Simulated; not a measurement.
**C₂H₄O₃Zr: single points with varied inputs**

How do the results and run time of C₂H₄O₃Zr respond when the settings are drawn wide?

The runs use an electronic-structure code, Gaussian basis; the settings change from run to run.

### 1 The molecule

The geometry comes from an earlier relaxation with PBE0-D4 in a triple-zeta def2 set; it is a stationary point, not always the lowest conformer. Zr takes a core potential in def2 sets; no spin-orbit term is included.

SMILES `C#[C][Zr]([OH])([OH])[OH]`, 10 atoms, charge 0, spin multiplicity 1.

Atoms are counted from 1 here; the program's logs count them from 0.

Bond lengths: C1–C2 1.215 Å, C1–H7 1.067 Å, C2–Zr3 2.213 Å, Zr3–O4 1.916 Å, Zr3–O5 1.916 Å, Zr3–O6 1.916 Å, O4–H8 0.952 Å, O5–H9 0.952 Å, O6–H10 0.952 Å. Angles: C2–C1–H7 180.0°, C1–C2–Zr3 180.0°, C2–Zr3–O4 107.8°, C2–Zr3–O5 107.8°, C2–Zr3–O6 107.8°, O4–Zr3–O5 111.1°, O4–Zr3–O6 111.1°, O5–Zr3–O6 111.1°, Zr3–O4–H8 163.5°, Zr3–O5–H9 163.5°, Zr3–O6–H10 163.5°.

### 2 B3LYP/ANO-RCC-VTZP

Options: coordinates scaled by 1.25, D4 dispersion.

Contents of in.yaml:

```yaml
crystal:
  periodic: [false, false, false]
  atoms:
    - {symbol: C, position_ang: [1.602042, -2.720353, -1.767811]}
    - {symbol: C, position_ang: [0.929583, -1.578288, -1.025650]}
    - {symbol: Zr, position_ang: [-0.295518, 0.501911, 0.326185]}
    - {symbol: O, position_ang: [-1.200200, 2.002636, -1.307175]}
    - {symbol: O, position_ang: [-2.027082, -0.433432, 1.691953]}
    - {symbol: O, position_ang: [1.369824, 1.584841, 1.664981]}
    - {symbol: H, position_ang: [2.192406, -3.722996, -2.419366]}
    - {symbol: H, position_ang: [-1.464351, 2.974260, -1.942248]}
    - {symbol: H, position_ang: [-3.076465, -0.668743, 2.202416]}
    - {symbol: H, position_ang: [1.969773, 2.060153, 2.576729]}
basis:
  gaussian: {orbitals: ANO-RCC-VTZP}
hamiltonian: {xc: {name: B3LYP}, dispersion: d4}
output: {forces: true}
```

Command:

```sh
$ dft run in.yaml --threads 4 --pin off --events-out ev --progress --plain --max-ram 11315MiB
```

The log of the run (excerpt; [...] marks lines left out):

```text
Functional definition: B3LYP
  name "B3LYP"
  cite "Stephens, Devlin, Chabalowski & Frisch, J. Phys. Chem. 98, 11623 (1994) doi:10.1021/j100096a001"
  cite "Becke, Phys. Rev. A 38, 3098 (1988) doi:10.1103/PhysRevA.38.3098"
  cite "Lee, Yang & Parr, Phys. Rev. B 37, 785 (1988) doi:10.1103/PhysRevB.37.785"
  cite "Vosko, Wilk & Nusair, Can. J. Phys. 58, 1200 (1980) doi:10.1139/p80-159"
[...]
1983 factors; their error is unknown
[...]
mean field -106198.45490793 eV, -3902.7212339684 hartree, gradient 8.2e-6 eV, S^2 0.000000; 0 other end points of the search recorded, 0 dependent functions left out
[...]
reference -106198.45531203 eV, -3902.7212488187 hartree; 40, 40 occupied and 234, 234 virtual orbitals, 1983 factors
Total energy: -106198.72934415 eV, -3902.7313193133 hartree
Relativity: scalar
Atom 0 at     1.602042    -2.720353    -1.767811 Å, force    -3.268105     5.550200     3.606771 eV/Å
Atom 1 at     0.929583    -1.578288    -1.025650 Å, force     3.974069    -6.749709    -4.386208 eV/Å
Atom 2 at    -0.295518     0.501911     0.326185 Å, force    -0.688823     1.169052     0.759624 eV/Å
Atom 3 at    -1.200200     2.002636    -1.307175 Å, force     0.331180     1.414068     0.011281 eV/Å
Atom 4 at    -2.027082    -0.433432     1.691953 Å, force    -1.369183     0.477316    -0.088199 eV/Å
Atom 5 at     1.369824     1.584841     1.664981 Å, force    -0.186739     0.188464     1.427593 eV/Å
Atom 6 at     2.192406    -3.722996    -2.419366 Å, force    -2.172574     3.689856     2.397801 eV/Å
Atom 7 at    -1.464351     2.974260    -1.942248 Å, force     1.489035    -4.666993     3.323068 eV/Å
Atom 8 at    -3.076465    -0.668743     2.202416 Å, force     5.084163     1.368260    -2.705514 eV/Å
Atom 9 at     1.969773     2.060153     2.576729 Å, force    -3.193024    -2.440515    -4.346216 eV/Å
Dipole moment:    -0.187414     0.318256     0.206743 e Å
```

Wall time 23 s (4 threads of Arm Neoverse V1, shared host); peak memory 1.4 GiB.

Largest force 8.977 eV/Å, dipole 2.03 D.

### 3 B2PLYP/ANO-RCC-VTZP

Options: the search for lower states set to light.

Contents of in.yaml:

```yaml
crystal:
  periodic: [false, false, false]
  atoms:
    - {symbol: C, position_ang: [1.281634, -2.176283, -1.414249]}
    - {symbol: C, position_ang: [0.743666, -1.262631, -0.820520]}
    - {symbol: Zr, position_ang: [-0.236415, 0.401529, 0.260948]}
    - {symbol: O, position_ang: [-0.960160, 1.602109, -1.045740]}
    - {symbol: O, position_ang: [-1.621666, -0.346746, 1.353562]}
    - {symbol: O, position_ang: [1.095859, 1.267873, 1.331984]}
    - {symbol: H, position_ang: [1.753925, -2.978397, -1.935493]}
    - {symbol: H, position_ang: [-1.171480, 2.379408, -1.553798]}
    - {symbol: H, position_ang: [-2.461172, -0.534994, 1.761933]}
    - {symbol: H, position_ang: [1.575818, 1.648122, 2.061383]}
basis:
  gaussian: {orbitals: ANO-RCC-VTZP}
hamiltonian: {xc: {name: B2PLYP}}
scf: {lower_state_search: light}
output: {forces: true}
```

Launched as before.

The log of the run (excerpt; [...] marks lines left out):

```text
Functional definition: B2PLYP
  name "B2PLYP"
  cite "Grimme, J. Chem. Phys. 124, 034108 (2006) doi:10.1063/1.2148954"
  cite "Becke, Phys. Rev. A 38, 3098 (1988) doi:10.1103/PhysRevA.38.3098"
  cite "Lee, Yang & Parr, Phys. Rev. B 37, 785 (1988) doi:10.1103/PhysRevB.37.785"
[...]
1744 factors; integrals over basis functions are off by at most 7.2e-4 eV
[...]
mean field -106179.38133199 eV, -3902.0202929812 hartree, gradient 3.2e-6 eV, S^2 0.000000; 0 other end points of the search recorded, 0 dependent functions left out
19 core orbitals not correlated: weight in the atoms' cores, before any rotation towards them, 1.000 or more for the frozen orbitals, at most 0.000 for the correlated occupied ones
reference -106179.38155349 eV, -3902.0203011210 hartree; 21, 21 occupied and 234, 234 virtual orbitals, 1744 factors
second order -47.42282506 eV of doubles, -0.00000000 eV of singles
[...]
Relativity: scalar
Atom 0 at     1.281634    -2.176283    -1.414249 Å, force     0.330137    -0.560658    -0.364335 eV/Å
Atom 1 at     0.743666    -1.262631    -0.820520 Å, force    -0.231945     0.393953     0.255989 eV/Å
Atom 2 at    -0.236415     0.401529     0.260948 Å, force     0.069691    -0.118629    -0.077074 eV/Å
Atom 3 at    -0.960160     1.602109    -1.045740 Å, force    -0.057116     0.087305    -0.099586 eV/Å
Atom 4 at    -1.621666    -0.346746     1.353562 Å, force    -0.101268    -0.058302     0.084545 eV/Å
Atom 5 at     1.095859     1.267873     1.331984 Å, force     0.102308     0.066417     0.077066 eV/Å
Atom 6 at     1.753925    -2.978397    -1.935493 Å, force    -0.067038     0.113881     0.074000 eV/Å
Atom 7 at    -1.171480     2.379408    -1.553798 Å, force    -0.027522     0.063942    -0.054332 eV/Å
Atom 8 at    -2.461172    -0.534994     1.761933 Å, force    -0.071029    -0.026422     0.045268 eV/Å
Atom 9 at     1.575818     1.648122     2.061383 Å, force     0.053781     0.038513     0.058460 eV/Å
Dipole moment:    -0.230592     0.391559     0.254383 e Å
```

Run time: 65 s. Hardware: 4 threads of Arm Neoverse V1, shared host; peak memory 1.5 GiB.

Largest force 0.746 eV/Å, dipole 2.50 D.

### 4 MP2/def2-SVPD

Set apart from the defaults: correlated electrons set to all, the search for lower states set to light.

Edit in.yaml of step 3 so:

```diff
@@ -14,4 +14,5 @@
 basis:
-  gaussian: {orbitals: ANO-RCC-VTZP}
-hamiltonian: {xc: {name: B2PLYP}}
+  gaussian: {orbitals: def2-SVPD}
+hamiltonian: {xc: {name: HF}}
+correlation: {method: mp2, electrons: all}
 scf: {lower_state_search: light}
```

The command is unchanged.

The log of the run (excerpt; [...] marks lines left out):

```text
Functional definition: HF
  name "HF"
  cite "Fock, Z. Phys. 61, 126 (1930) doi:10.1007/BF01340294"
  parent pbe
[...]
1706 factors; integrals over basis functions are off by at most 9.8e-4 eV
[...]
mean field -9500.00849622 eV, -349.1188728990 hartree, gradient 8.7e-6 eV, S^2 0.000000; 0 other end points of the search recorded, 0 dependent functions left out
reference -9500.00849622 eV, -349.1188728990 hartree; 26, 26 occupied and 149, 149 virtual orbitals, 1706 factors
second order -31.17821124 eV of doubles, -0.00000000 eV of singles
[...]
Total energy: -9531.18670746 eV, -350.2646510287 hartree
Atom 0 at     1.281634    -2.176283    -1.414249 Å, force     1.120316    -1.902657    -1.236424 eV/Å
Atom 1 at     0.743666    -1.262631    -0.820520 Å, force    -1.247035     2.117907     1.376293 eV/Å
Atom 2 at    -0.236415     0.401529     0.260948 Å, force     0.214245    -0.364072    -0.236543 eV/Å
Atom 3 at    -0.960160     1.602109    -1.045740 Å, force    -0.032410     0.064117    -0.057900 eV/Å
Atom 4 at    -1.621666    -0.346746     1.353562 Å, force    -0.071359    -0.029318     0.050635 eV/Å
Atom 5 at     1.095859     1.267873     1.331984 Å, force     0.058372     0.042568     0.057541 eV/Å
Atom 6 at     1.753925    -2.978397    -1.935493 Å, force     0.126037    -0.214019    -0.139084 eV/Å
Atom 7 at    -1.171480     2.379408    -1.553798 Å, force    -0.119646     0.244613    -0.225770 eV/Å
Atom 8 at    -2.461172    -0.534994     1.761933 Å, force    -0.274736    -0.116758     0.189729 eV/Å
Atom 9 at     1.575818     1.648122     2.061383 Å, force     0.226216     0.157619     0.221522 eV/Å
Dipole moment:    -0.228034     0.387216     0.251561 e Å
```

Wall time 8 s (4 threads of Arm Neoverse V1, shared host); peak memory 0.61 GiB.

Largest force 2.817 eV/Å, dipole 2.47 D.

### 5 r2SCANh/def2-SVP

Options: charge +1, multiplicity 2, D3(BJ) dispersion.

Edit in.yaml of step 4 so:

```diff
@@ -14,6 +14,5 @@
 basis:
-  gaussian: {orbitals: def2-SVPD}
-hamiltonian: {xc: {name: HF}}
-correlation: {method: mp2, electrons: all}
-scf: {lower_state_search: light}
-output: {forces: true}
+  gaussian: {orbitals: def2-SVP}
+total_charge: 1
+magnetization: {spin_polarized: true, initial_magnetization: 1}
+hamiltonian: {xc: {name: r2SCANh}, dispersion: d3bj}
```

Same command.

The log of the run (excerpt; [...] marks lines left out):

```text
Warning: the engine holds no damping parameters fitted to this dispersion correction and functional, so the run takes those fitted to r2scanh beside the three-body term, which d3bj leaves out (hamiltonian.dispersion, under Limitations)
Functional definition: r2SCANh
  name "r2SCANh"
  cite "Bursch, Neugebauer, Ehlert & Grimme, J. Chem. Phys. 156, 134105 (2022) doi:10.1063/5.0086040"
  cite "Furness, Kaplan, Ning, Perdew & Sun, J. Phys. Chem. Lett. 11, 8208 (2020) doi:10.1021/acs.jpclett.0c02405"
  cite "Furness, Kaplan, Ning, Perdew & Sun, J. Phys. Chem. Lett. 11, 9248 (2020) doi:10.1021/acs.jpclett.0c03077"
  parent r2scan
[...]
1216 factors; integrals over basis functions are off by at most 9.9e-4 eV
[...]
mean field -9543.72907426 eV, -350.7255745071 hartree, gradient 6.0e-6 eV, S^2 0.756769; 10 other end points of the search recorded, 0 dependent functions left out
reference -9543.72912286 eV, -350.7255762932 hartree; 26, 25 occupied and 95, 96 virtual orbitals, 1216 factors
Total energy: -9543.79069185 eV, -350.7278389118 hartree
```

It took 1.8 min on 4 threads of Arm Neoverse V1, shared host; peak memory 0.63 GiB.

⟨S²⟩ 0.757.

### 6 PBE-QIDH/def2-mTZVPP

Options: atoms shaken by 0.08 Å, a point charge of 1.00 e beside it.

Contents of in.yaml:

```yaml
crystal:
  periodic: [false, false, false]
  atoms:
    - {symbol: C, position_ang: [1.213312, -2.023735, -1.394053]}
    - {symbol: C, position_ang: [0.831078, -1.214261, -0.811545]}
    - {symbol: Zr, position_ang: [-0.354030, 0.412676, 0.312945]}
    - {symbol: O, position_ang: [-0.882083, 1.609355, -0.998611]}
    - {symbol: O, position_ang: [-1.707243, -0.306015, 1.464074]}
    - {symbol: O, position_ang: [1.292074, 1.336339, 1.265294]}
    - {symbol: H, position_ang: [1.766767, -2.886550, -2.041696]}
    - {symbol: H, position_ang: [-0.993922, 2.331622, -1.685150]}
    - {symbol: H, position_ang: [-2.471291, -0.535834, 1.645513]}
    - {symbol: H, position_ang: [1.526710, 1.686629, 2.104490]}
basis:
  gaussian: {orbitals: def2-mTZVPP, point_charges: [{charge: 1.00, position_ang: [6.152, -0.393, 0.255]}]}
hamiltonian: {xc: {name: PBE-QIDH}}
output: {forces: true}
```

Same command.

The log of the run (excerpt; [...] marks lines left out):

```text
Functional definition: PBE-QIDH
  name "PBE-QIDH"
  cite "Brémond, Sancho-García, Pérez-Jiménez & Adamo, J. Chem. Phys. 141, 031101 (2014) doi:10.1063/1.4890314"
  cite "Perdew, Burke & Ernzerhof, Phys. Rev. Lett. 77, 3865 (1996) doi:10.1103/PhysRevLett.77.3865"
[...]
1580 factors; integrals over basis functions are off by at most 1.0e-3 eV
[...]
mean field -9538.34213676 eV, -350.5276082054 hartree, gradient 3.5e-6 eV, S^2 0.000000; 0 other end points of the search recorded, 0 dependent functions left out
5 core orbitals not correlated: weight in the atoms' cores, before any rotation towards them, 1.000 or more for the frozen orbitals, at most 0.000 for the correlated occupied ones
reference -9538.34215982 eV, -350.5276090530 hartree; 21, 21 occupied and 137, 137 virtual orbitals, 1580 factors
second order -35.42129340 eV of doubles, -0.00000000 eV of singles
[...]
Atom 0 at     1.213312    -2.023735    -1.394053 Å, force    10.786223   -20.372053   -14.827549 eV/Å
Atom 1 at     0.831078    -1.214261    -0.811545 Å, force    -9.301752    17.977351    13.033320 eV/Å
Atom 2 at    -0.354030     0.412676     0.312945 Å, force     3.870514    -0.194393     1.584356 eV/Å
Atom 3 at    -0.882083     1.609355    -0.998611 Å, force    -0.996852     2.644268    -2.816290 eV/Å
Atom 4 at    -1.707243    -0.306015     1.464074 Å, force    11.201252     3.301127    -2.731835 eV/Å
Atom 5 at     1.292074     1.336339     1.265294 Å, force    -1.894393    -1.331161    -1.764111 eV/Å
Atom 6 at     1.766767    -2.886550    -2.041696 Å, force    -2.133968     2.877712     2.197692 eV/Å
Atom 7 at    -0.993922     2.331622    -1.685150 Å, force     0.235162    -1.745370     1.696107 eV/Å
Atom 8 at    -2.471291    -0.535834     1.645513 Å, force   -11.556064    -3.430997     2.833859 eV/Å
Atom 9 at     1.526710     1.686629     2.104490 Å, force    -0.056125     0.263354     0.804543 eV/Å
Dipole moment:    -0.897739     0.345464    -0.001759 e Å
```

It took 12 s on 4 threads of Arm Neoverse V1, shared host; peak memory 0.6 GiB.

Largest force 27.408 eV/Å, dipole 4.62 D.

### 7 B3LYP/ANO-RCC-VTZP

This run has atoms shaken by 0.15 Å, D4 dispersion, relativity set to none, the search for lower states set to light.

Contents of in.yaml:

```yaml
crystal:
  periodic: [false, false, false]
  atoms:
    - {symbol: C, position_ang: [1.214487, -2.315576, -1.085245]}
    - {symbol: C, position_ang: [0.834544, -1.372694, -0.726371]}
    - {symbol: Zr, position_ang: [-0.099028, 0.378560, 0.465412]}
    - {symbol: O, position_ang: [-1.035452, 1.544897, -1.062976]}
    - {symbol: O, position_ang: [-1.746290, -0.368634, 1.501019]}
    - {symbol: O, position_ang: [1.211459, 1.477560, 1.223275]}
    - {symbol: H, position_ang: [1.812006, -2.750437, -1.719680]}
    - {symbol: H, position_ang: [-1.297094, 2.335407, -1.398187]}
    - {symbol: H, position_ang: [-2.172170, -0.519433, 1.860776]}
    - {symbol: H, position_ang: [1.404983, 1.875156, 2.019453]}
basis:
  gaussian: {orbitals: ANO-RCC-VTZP}
hamiltonian: {xc: {name: B3LYP}, dispersion: d4, pseudopotentials: {relativity: none}}
scf: {lower_state_search: light}
output: {forces: true}
```

Same command.

The log of the run (excerpt; [...] marks lines left out):

```text
Functional definition: B3LYP
  name "B3LYP"
  cite "Stephens, Devlin, Chabalowski & Frisch, J. Phys. Chem. 98, 11623 (1994) doi:10.1021/j100096a001"
  cite "Becke, Phys. Rev. A 38, 3098 (1988) doi:10.1103/PhysRevA.38.3098"
  cite "Lee, Yang & Parr, Phys. Rev. B 37, 785 (1988) doi:10.1103/PhysRevB.37.785"
  cite "Vosko, Wilk & Nusair, Can. J. Phys. 58, 1200 (1980) doi:10.1139/p80-159"
[...]
1983 factors; their error is unknown
[...]
mean field -103370.50010796 eV, -3798.7958119262 hartree, gradient 5.7e-5 eV, S^2 0.000000; 0 other end points of the search recorded, 0 dependent functions left out
[...]
reference -103370.50049636 eV, -3798.7958261996 hartree; 40, 40 occupied and 234, 234 virtual orbitals, 1983 factors
WARN: the results are in doubt because the basis set is contracted for relativity, which is off
Total energy: -103370.83728882 eV, -3798.8082030942 hartree
Atom 0 at     1.214487    -2.315576    -1.085245 Å, force     5.516769   -14.125648    -5.283040 eV/Å
Atom 1 at     0.834544    -1.372694    -0.726371 Å, force    -8.576995    18.812439     8.993891 eV/Å
Atom 2 at    -0.099028     0.378560     0.465412 Å, force    -4.042209     0.217546    -2.232151 eV/Å
Atom 3 at    -1.035452     1.544897    -1.062976 Å, force     2.724689    -5.310900     4.026621 eV/Å
Atom 4 at    -1.746290    -0.368634     1.501019 Å, force    71.888066    25.828190   -59.274112 eV/Å
Atom 5 at     1.211459     1.477560     1.223275 Å, force    -1.856391    -2.199090    -1.907207 eV/Å
Atom 6 at     1.812006    -2.750437    -1.719680 Å, force     2.448167    -3.291611    -2.549556 eV/Å
Atom 7 at    -1.297094     2.335407    -1.398187 Å, force    -0.858260     3.075528    -1.210773 eV/Å
Atom 8 at    -2.172170    -0.519433     1.860776 Å, force   -68.277366   -24.355538    57.495476 eV/Å
Atom 9 at     1.404983     1.875156     2.019453 Å, force     1.033530     1.349084     1.940850 eV/Å
Dipole moment:     0.254754     0.478949     0.629411 e Å
In doubt: the basis set is contracted for relativity, which is off
```

It took 21 s on 4 threads of Arm Neoverse V1, shared host; peak memory 1.4 GiB.

Largest force 96.687 eV/Å, dipole 3.99 D. The log holds a warning on this run.

### 8 SPW92/def2-mTZVP

Options: a grid of angular degree 23, high accuracy, the search for lower states set to off.

Contents of in.yaml:

```yaml
crystal:
  periodic: [false, false, false]
  atoms:
    - {symbol: C, position_ang: [1.281634, -2.176283, -1.414249]}
    - {symbol: C, position_ang: [0.743666, -1.262631, -0.820520]}
    - {symbol: Zr, position_ang: [-0.236415, 0.401529, 0.260948]}
    - {symbol: O, position_ang: [-0.960160, 1.602109, -1.045740]}
    - {symbol: O, position_ang: [-1.621666, -0.346746, 1.353562]}
    - {symbol: O, position_ang: [1.095859, 1.267873, 1.331984]}
    - {symbol: H, position_ang: [1.753925, -2.978397, -1.935493]}
    - {symbol: H, position_ang: [-1.171480, 2.379408, -1.553798]}
    - {symbol: H, position_ang: [-2.461172, -0.534994, 1.761933]}
    - {symbol: H, position_ang: [1.575818, 1.648122, 2.061383]}
basis:
  gaussian: {orbitals: def2-mTZVP, final_grid: {core_spheres: 8, valence_spheres: 7, degree: 23}}
hamiltonian: {xc: {name: SPW92}}
accuracy: high
scf: {lower_state_search: off}
output: {forces: true}
```

Launched as before.

The log of the run (excerpt; [...] marks lines left out):

```text
Functional definition: SPW92
  name "SPW92"
  cite "Dirac, Proc. Camb. Phil. Soc. 26, 376 (1930) doi:10.1017/S0305004100016108"
  cite "Slater, Phys. Rev. 81, 385 (1951) doi:10.1103/PhysRev.81.385"
  cite "Perdew & Wang, Phys. Rev. B 45, 13244 (1992) doi:10.1103/PhysRevB.45.13244"
[...]
3019 factors; integrals over basis functions are off by at most 2.1e-8 eV
[...]
mean field -9500.62026652 eV, -349.1413550427 hartree, gradient 2.7e-8 eV, S^2 0.000000; 0 other end points of the search recorded, 0 dependent functions left out
[...]
reference -9500.62027440 eV, -349.1413553325 hartree; 26, 26 occupied and 129, 129 virtual orbitals, 3019 factors
Total energy: -9500.62027440 eV, -349.1413553325 hartree
Atom 0 at     1.281634    -2.176283    -1.414249 Å, force     0.096414    -0.163679    -0.105919 eV/Å
Atom 1 at     0.743666    -1.262631    -0.820520 Å, force    -0.364185     0.618520     0.402202 eV/Å
Atom 2 at    -0.236415     0.401529     0.260948 Å, force     0.080499    -0.137718    -0.094005 eV/Å
Atom 3 at    -0.960160     1.602109    -1.045740 Å, force     0.105769    -0.769241     0.318124 eV/Å
Atom 4 at    -1.621666    -0.346746     1.353562 Å, force     0.794244     0.020864    -0.275086 eV/Å
Atom 5 at     1.095859     1.267873     1.331984 Å, force    -0.273806    -0.313113    -0.728185 eV/Å
Atom 6 at     1.753925    -2.978397    -1.935493 Å, force     0.181663    -0.308488    -0.200367 eV/Å
Atom 7 at    -1.171480     2.379408    -1.553798 Å, force    -0.169788     0.816774    -0.455543 eV/Å
Atom 8 at    -2.461172    -0.534994     1.761933 Å, force    -0.867789    -0.128104     0.366358 eV/Å
Atom 9 at     1.575818     1.648122     2.061383 Å, force     0.416978     0.364186     0.772420 eV/Å
Dipole moment:    -0.239981     0.407505     0.264745 e Å
Checks for a lower state left out: stability, starts, cluster_reference, orbital_swaps, neighbouring_geometries, increment
```

Wall time 4.6 s (4 threads of Arm Neoverse V1, shared host); peak memory 0.49 GiB.

Largest force 0.951 eV/Å, dipole 2.60 D.

(Continued in part 2 of 2.)
